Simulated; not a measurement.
**Ta2O5: element swaps in one structure**

An exercise on one series of results from a longer session: the logs are not shown, and one member is left open.

Method: DFT PBEsol, scalar-relativistic, plane waves, PAW.

2 further runs of the same task are left out: 2 set aside as unsound or not needed. Runs told in other sessions of the task aren't counted.

### The system as given

Symmetry: P2/m, No. 10, monoclinic system. Conventional cell: a = 3.839 Å, b = 3.860 Å, c = 6.779 Å, α = 90.00°, β = 106.37°, γ = 90.00°. Around Ta (site symmetry m) lie 6 O at 1.90 to 2.20 Å. Around O (site symmetry m) lie 2 Ta at 1.93 Å. O (site symmetry m) is surrounded by 3 Ta at 1.98 to 2.20 Å. O (site symmetry 2/m) is surrounded by 2 Ta at 1.90 Å.

Structure file:

```
Ta O
1.0
     3.83938    0.00000   -0.02739
     0.00000    3.85982    0.00000
    -1.86453    0.00000    6.51732
Ta O
2 5
Direct
  0.64637 0.00000 0.79215
  0.35363 0.00000 0.20785
  0.65055 0.50000 0.79907
  0.34945 0.50000 0.20093
  0.18550 0.00000 0.87029
  0.81450 0.00000 0.12971
  0.50000 0.00000 0.50000
```

It goes back to an entry of the Materials Project, which need not be the stable form.

This cell was relaxed beforehand with the same method: volume 13.77 Å³/atom, gap on the mesh 2.16 eV.

Set-up of the first run:

Input file input.yaml:

```yaml
crystal:
  lattice:
    - [5.0592729949, 0.0, -0.0360915083]
    - [0.0, 5.0862131566, 0.0]
    - [-2.4569545412, 0.0, 8.5880798904]
  atoms:
    - { symbol: Nb, position: [0.6463656831, 0.0, 0.7921547337] }
    - { symbol: Nb, position: [0.3536343169, 0.0, 0.2078452663] }
    - { symbol: Te, position: [0.6505452071, 0.5, 0.7990690542] }
    - { symbol: Te, position: [0.3494547929, 0.5, 0.2009309458] }
    - { symbol: Te, position: [0.1855020167, 0.0, 0.8702948233] }
    - { symbol: Te, position: [0.8144979833, 0.0, 0.1297051767] }
    - { symbol: Te, position: [0.5, 0.0, 0.5] }
basis:
  ecutwfc: 420
kpoints:
  mp_grid: { grid: [4, 4, 2] }
hamiltonian:
  xc: pbesol
scf:
  occupations: { method: gaussian, width: 0.1 }
output:
  forces: true
  stress: true
  eigenvalues: true
```

Launch:

```sh
$ dft run input.yaml --threads 2 --pin off --max-ram 5120MiB --backend cpu --events-out ev --progress --plain --runs-dir out
```

Among the steps run: Probe: one point at the start (Nb2Te5); A loose first relaxation (Nb2Te5); Relaxing cell and atoms (Nb2Te5).

One table of the session follows, with a row left open; its other results are not shown here.

Lengths are those of the vectors of the cell that was run:

| swap | volume (Å³/atom) | a (Å) | b (Å) | c (Å) | ΔH_f (eV/atom) |
| --- | --- | --- | --- | --- | --- |
| none | 13.77 | 3.839 | 3.860 | 6.779 | -2.879 |
| O → Se | 27.52 | 5.096 | 4.953 | 8.048 | -0.365 |
| Ta → Hf | 15.54 | 3.995 | 4.041 | 7.028 | -2.570 |
| O → Te, Ta → Nb | ? | ? | ? | ? | ? |

Q: Estimate the row for O → Te, Ta → Nb from the others.

As computed: volume (Å³/atom): 34.56; a (Å): 5.427; b (Å): 5.501; c (Å): 8.596; ΔH_f (eV/atom): -0.034. In the column «volume (Å³/atom)» it is the highest.

Lengths are those of the computed cell. Rows of earlier swaps come from the sessions before.

Timing: 6 of the runs behind this (inputs of 7 atoms) took 5.6 s to 6.8 min of wall time each (median 2.6 min), on 2 threads of AMD EPYC 7R32 (Zen 2) or Intel Xeon Platinum 8375C (Ice Lake). Among them: PBEsol single point, 5.6 s; PBEsol cell relaxation (4 runs), 2.4 to 6.8 min each. The times give a sense of scale, and aren't a controlled comparison. The hosts were shared with other jobs. The program was a development build.
